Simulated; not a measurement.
# GaH5OSSi2: a spread of methods and bases, part 2 of 2

Gaussian basis; the settings change from run to run.

**7. revPBE0/def2-SVPD**

Set apart from the defaults: charge +1, multiplicity 2, atoms shaken by 0.08 Å, a point charge of -1.00 e beside it, D3(BJ) dispersion.

in.yaml reads:

```yaml
crystal:
  periodic: [false, false, false]
  atoms:
    - {symbol: Si, position_ang: [-2.307088, -0.908187, -0.204281]}
    - {symbol: Ga, position_ang: [-0.207216, 0.206981, -0.113616]}
    - {symbol: O, position_ang: [1.461435, -0.609722, 0.677303]}
    - {symbol: Si, position_ang: [2.212628, 0.772703, 0.240530]}
    - {symbol: S, position_ang: [0.777256, 2.075003, -0.449150]}
    - {symbol: H, position_ang: [-3.473021, -0.042349, -0.851102]}
    - {symbol: H, position_ang: [-2.698785, -1.432852, 1.023582]}
    - {symbol: H, position_ang: [-2.163228, -2.152423, -1.188700]}
    - {symbol: H, position_ang: [2.894653, 1.447222, 1.449120]}
    - {symbol: H, position_ang: [3.320381, 0.441385, -0.756240]}
basis:
  gaussian: {orbitals: def2-SVPD, point_charges: [{charge: -1.00, position_ang: [7.821, 0.559, -0.468]}]}
total_charge: 1
magnetization: {spin_polarized: true, initial_magnetization: 1}
hamiltonian: {xc: {name: revPBE0}, dispersion: d3bj}
output: {forces: true}
```

On the command line:

```sh
> dft run in.yaml --threads 2 --pin off --events-out ev --progress --plain --max-ram 22528MiB --backend cpu
```

Log:

```text
Functional definition: revPBE0
  name "revPBE0"
  cite "Zhang & Yang, Phys. Rev. Lett. 80, 890 (1998) doi:10.1103/PhysRevLett.80.890"
  cite "Adamo & Barone, J. Chem. Phys. 110, 6158 (1999) doi:10.1063/1.478522"
  cite "Perdew, Burke & Ernzerhof, Phys. Rev. Lett. 77, 3865 (1996) doi:10.1103/PhysRevLett.77.3865"
  parameter a = 0.25
  parameter kappa = 1.245
  parameter beta = 0.06672455060314922
  exchange = (1 - a)*pbe_x(kappa = kappa, mu = beta*pi^2/3) + a*exact_x
  correlation = pbe_c(beta = beta)
1682 factors; integrals over basis functions are off by at most 1.1e-3 eV
mean field evaluation 1: about -81053.2334 eV, gradient 5.7e1 eV
mean field evaluation 2: about -80915.0432 eV, gradient 1.4e2 eV
mean field evaluation 4: about -81062.4614 eV, gradient 2.4e1 eV
mean field evaluation 8: about -81066.1552 eV, gradient 7.2e-1 eV
mean field evaluation 16: about -81066.1792 eV, gradient 2.5e-2 eV
mean field evaluation 32: about -81066.1792 eV, gradient 6.5e-5 eV
mean field -81066.17921813 eV, -2979.1271376364 hartree, gradient 1.3e-5 eV, S^2 0.759906; 6 other end points of the search recorded, 0 dependent functions left out
the calculation of the forces begins
reference -81066.17928071 eV, -2979.1271399362 hartree; 44, 43 occupied and 132, 133 virtual orbitals, 1682 factors
Total energy: -81066.74484282 eV, -2979.1479239604 hartree
Atom 0 at    -2.307088    -0.908187    -0.204281 Å, force    -1.082344    -0.234903    -3.756427 eV/Å
Atom 1 at    -0.207216     0.206981    -0.113616 Å, force    -1.234346    -2.792734     0.991212 eV/Å
Atom 2 at     1.461435    -0.609722     0.677303 Å, force    -1.434734     0.740077    -0.688400 eV/Å
Atom 3 at     2.212628     0.772703     0.240530 Å, force     2.491316    -1.010433     0.901461 eV/Å
Atom 4 at     0.777256     2.075003    -0.449150 Å, force     0.204289     2.779186    -0.960368 eV/Å
Atom 5 at    -3.473021    -0.042349    -0.851102 Å, force     1.262382    -0.483840     0.694259 eV/Å
Atom 6 at    -2.698785    -1.432852     1.023582 Å, force    -0.381330    -0.567660     2.128634 eV/Å
Atom 7 at    -2.163228    -2.152423    -1.188700 Å, force     0.177823     1.183239     0.839468 eV/Å
Atom 8 at     2.894653     1.447222     1.449120 Å, force     0.131174     0.078085    -0.104065 eV/Å
Atom 9 at     3.320381     0.441385    -0.756240 Å, force     0.245249     0.283220    -0.073582 eV/Å
Dipole moment:     0.709747     0.412428    -0.056480 e Å
```

Run time: 28 s. Hardware: 2 threads of AMD EPYC 7R13, shared host; peak memory 0.83 GiB.

Largest force 3.916 eV/Å, ⟨S²⟩ 0.760.

**8. B2GP-PLYP/def2-TZVPD**

This run has atoms shaken by 0.15 Å, finite nuclei.

in.yaml reads:

```yaml
crystal:
  periodic: [false, false, false]
  atoms:
    - {symbol: Si, position_ang: [-2.231145, -1.249808, -0.192337]}
    - {symbol: Ga, position_ang: [-0.072439, 0.319231, -0.080071]}
    - {symbol: O, position_ang: [1.183739, -0.521571, 0.503642]}
    - {symbol: Si, position_ang: [2.302708, 1.114308, 0.574942]}
    - {symbol: S, position_ang: [0.924247, 1.858046, -0.358583]}
    - {symbol: H, position_ang: [-3.665170, 0.044611, -0.868675]}
    - {symbol: H, position_ang: [-2.933206, -1.233915, 1.058951]}
    - {symbol: H, position_ang: [-2.281672, -2.469314, -0.972980]}
    - {symbol: H, position_ang: [2.710253, 1.289622, 1.560601]}
    - {symbol: H, position_ang: [3.306059, 0.655540, -0.786181]}
basis:
  gaussian: {orbitals: def2-TZVPD, nuclear_model: gaussian}
hamiltonian: {xc: {name: B2GP-PLYP}}
```

On the command line:

```sh
> dft run in.yaml --threads 2 --pin off --events-out ev --progress --plain --max-ram 22528MiB --backend cuda --devices 0, --max-vram 18GiB
```

Log:

```text
Functional definition: B2GP-PLYP
  name "B2GP-PLYP"
  cite "Karton, Tarnopolsky, Lamère, Schatz & Martin, J. Phys. Chem. A 112, 12868 (2008) doi:10.1021/jp801805p"
  cite "Becke, Phys. Rev. A 38, 3098 (1988) doi:10.1103/PhysRevA.38.3098"
  cite "Lee, Yang & Parr, Phys. Rev. B 37, 785 (1988) doi:10.1103/PhysRevB.37.785"
  parameter a = 0.65
  parameter c = 0.36
  exchange = (1 - a)*b88_x + a*exact_x
  correlation = (1 - c)*lyp_c + c*(mp2_os + mp2_ss)
1769 factors; integrals over basis functions are off by at most 1.2e-3 eV
mean field evaluation 1: about -81045.8244 eV, gradient 6.0e1 eV
mean field evaluation 2: about -81046.2003 eV, gradient 6.0e1 eV
mean field evaluation 4: about -81052.5629 eV, gradient 8.4e0 eV
mean field evaluation 8: about -81052.7467 eV, gradient 9.6e-1 eV
mean field evaluation 16: about -81052.7485 eV, gradient 6.7e-4 eV
mean field -81052.74852955 eV, -2978.6335689347 hartree, gradient 5.8e-7 eV, S^2 0.000000; 0 other end points of the search recorded, 0 dependent functions left out
25 core orbitals not correlated: weight in the atoms' cores, before any rotation towards them, 1.000 or more for the frozen orbitals, at most 0.000 for the correlated occupied ones
reference -81052.74869676 eV, -2978.6335750797 hartree; 19, 19 occupied and 227, 227 virtual orbitals, 1769 factors
second order -28.06970985 eV of doubles, -0.00000000 eV of singles
Total energy: -81062.85379231 eV, -2979.0049304916 hartree
```

Run time: 2.9 s. Hardware: 1 × H100 (card shared with other runs) with 2 threads of AMD EPYC 7R13, shared host; peak host memory 1.3 GiB.

**9. LC-wPBE/ANO-RCC-VTZP**

This run has unrestricted orbitals, high accuracy.

in.yaml reads:

```yaml
crystal:
  periodic: [false, false, false]
  atoms:
    - {symbol: Si, position_ang: [-2.330595, -0.894650, -0.261703]}
    - {symbol: Ga, position_ang: [-0.187250, 0.141975, -0.101743]}
    - {symbol: O, position_ang: [1.370823, -0.563546, 0.565943]}
    - {symbol: Si, position_ang: [2.318410, 0.757453, 0.310561]}
    - {symbol: S, position_ang: [0.827125, 2.059918, -0.565719]}
    - {symbol: H, position_ang: [-3.299017, 0.064063, -0.848940]}
    - {symbol: H, position_ang: [-2.774878, -1.294562, 1.097578]}
    - {symbol: H, position_ang: [-2.220550, -2.096447, -1.126970]}
    - {symbol: H, position_ang: [2.864165, 1.329374, 1.567219]}
    - {symbol: H, position_ang: [3.431775, 0.496432, -0.636225]}
basis:
  gaussian: {orbitals: ANO-RCC-VTZP}
magnetization: {spin_polarized: true, initial_magnetization: 0}
hamiltonian: {xc: {name: LC-wPBE}}
accuracy: high
```

On the command line:

```sh
> dft run in.yaml --threads 2 --pin off --events-out ev --progress --plain --max-ram 22528MiB --backend cpu
```

Log:

```text
Functional definition: LC-wPBE
  name "LC-wPBE"
  cite "Vydrov & Scuseria, J. Chem. Phys. 125, 234109 (2006) doi:10.1063/1.2409292"
  cite "Heyd & Scuseria, J. Chem. Phys. 120, 7274 (2004) doi:10.1063/1.1668634"
  cite "Ernzerhof & Perdew, J. Chem. Phys. 109, 3313 (1998) doi:10.1063/1.476928"
  cite "Perdew, Burke & Ernzerhof, Phys. Rev. Lett. 77, 3865 (1996) doi:10.1103/PhysRevLett.77.3865"
  parent pbe
  parameter omega = 0.4/bohr
  exchange = pbe_x_sr(omega) + exact_x_lr(omega)
  correlation = pbe_c
4550 factors; integrals over basis functions are off by at most 4.5e-9 eV
1158 factors; integrals over basis functions are off by at most 2.2e-9 eV
mean field evaluation 1: about -81663.0616 eV, gradient 4.4e1 eV
mean field evaluation 2: about -81656.6524 eV, gradient 6.6e1 eV
mean field evaluation 4: about -81669.7270 eV, gradient 2.0e0 eV
mean field evaluation 8: about -81669.7500 eV, gradient 3.4e-1 eV
mean field evaluation 16: about -81669.7503 eV, gradient 1.1e-4 eV
mean field -81669.75032557 eV, -3001.3079667198 hartree, gradient 4.5e-8 eV, S^2 0.000000; 0 other end points of the search recorded, 0 dependent functions left out
reference -81669.75032557 eV, -3001.3079667198 hartree; 44, 44 occupied and 201, 201 virtual orbitals, 4550 factors
Total energy: -81669.75032557 eV, -3001.3079667198 hartree
Relativity: scalar
```

Run time: 3.4 min. Hardware: 2 threads of AMD EPYC 7R13, shared host; peak memory 2.9 GiB.

⟨S²⟩ 0.000.

**10. BHLYP/def2-mTZVP**

Options: multiplicity 3, relativity set to none, the search for lower states set to light.

in.yaml: that of step 9 with these lines changed.

```diff
@@ -14,5 +14,5 @@
 basis:
-  gaussian: {orbitals: ANO-RCC-VTZP}
-magnetization: {spin_polarized: true, initial_magnetization: 0}
-hamiltonian: {xc: {name: LC-wPBE}}
-accuracy: high
+  gaussian: {orbitals: def2-mTZVP}
+magnetization: {spin_polarized: true, initial_magnetization: 2}
+hamiltonian: {xc: {name: BHLYP}, pseudopotentials: {relativity: none}}
+scf: {lower_state_search: light}
```

Same command.

Log:

```text
Functional definition: BHLYP
  name "BHLYP"
  cite "Becke, J. Chem. Phys. 98, 1372 (1993) doi:10.1063/1.464304"
  cite "Becke, Phys. Rev. A 38, 3098 (1988) doi:10.1103/PhysRevA.38.3098"
  cite "Lee, Yang & Parr, Phys. Rev. B 37, 785 (1988) doi:10.1103/PhysRevB.37.785"
  parameter a = 0.5
  exchange = (1 - a)*b88_x + a*exact_x
  correlation = lyp_c
1278 factors; integrals over basis functions are off by at most 8.8e-4 eV
mean field evaluation 1: about -81087.0965 eV, gradient 4.2e1 eV
mean field evaluation 2: about -81052.4122 eV, gradient 9.4e1 eV
mean field evaluation 4: about -81093.8996 eV, gradient 5.2e0 eV
mean field evaluation 8: about -81094.1228 eV, gradient 5.9e-1 eV
mean field evaluation 16: about -81094.2314 eV, gradient 2.1e-1 eV
mean field evaluation 32: about -81094.6922 eV, gradient 3.6e0 eV
mean field -81095.09158968 eV, -2980.1896476936 hartree, gradient 1.8e-5 eV, S^2 2.013027; 6 other end points of the search recorded, 0 dependent functions left out
reference -81095.09180376 eV, -2980.1896555607 hartree; 45, 43 occupied and 96, 98 virtual orbitals, 1278 factors
Total energy: -81095.09180376 eV, -2980.1896555607 hartree
```

Wall time 18 s (2 threads of AMD EPYC 7R13, shared host).

⟨S²⟩ 2.013.

**11. The runs in one table**

```tsv
level	charge	multiplicity	geometry	functions	energy (eV)	time
wB97X-V/pcseg-2	0	1	relaxed, point charge	245	-81094.313	22 s
SPW92/6-31G	0	1	relaxed	87	-80887.570	1.9 s
RPA/ANO-RCC-VTZP	0	1	relaxed, point charge	245	-81621.608	3.6 min
RPA/def2-SVPD	0	1	relaxed	176	-81002.131	8 s
B2GP-PLYP/STO-3G	0	1	relaxed	55	-80121.508	3.2 s
revPBE0/def2-SVPD	1	2	shaken, point charge	176	-81066.745	28 s
B2GP-PLYP/def2-TZVPD	0	1	shaken	271	-81062.854	2.9 s
LC-wPBE/ANO-RCC-VTZP	0	1	relaxed	245	-81669.750	3.4 min
BHLYP/def2-mTZVP	0	3	relaxed	141	-81095.092	18 s
```

**12. Outcome**

What follows sums up all 2 parts.

```
                                         quantity                      value
                                             runs                          9
                                         quickest         SPW92/6-31G, 1.9 s
                                          slowest  RPA/ANO-RCC-VTZP, 3.6 min
spread of total energies, same state and geometry                  1548.2 eV
```

**Reading.** Run time spans a factor of 114, from SPW92/6-31G to RPA/ANO-RCC-VTZP. The jobs differ in tasks and options as well as level. The totals spread over 1548 eV; they can't be compared across methods or bases. Some of these runs are scalar-relativistic and others not, which shifts the totals of all-electron atoms past neon by eV; core potentials, where a basis has them, take the core out of the total altogether. At the PBE0-D4/def2-TZVP geometry and in the same state, runs without warnings or point charges leave forces up to 3.52 eV/Å (SPW92/6-31G).
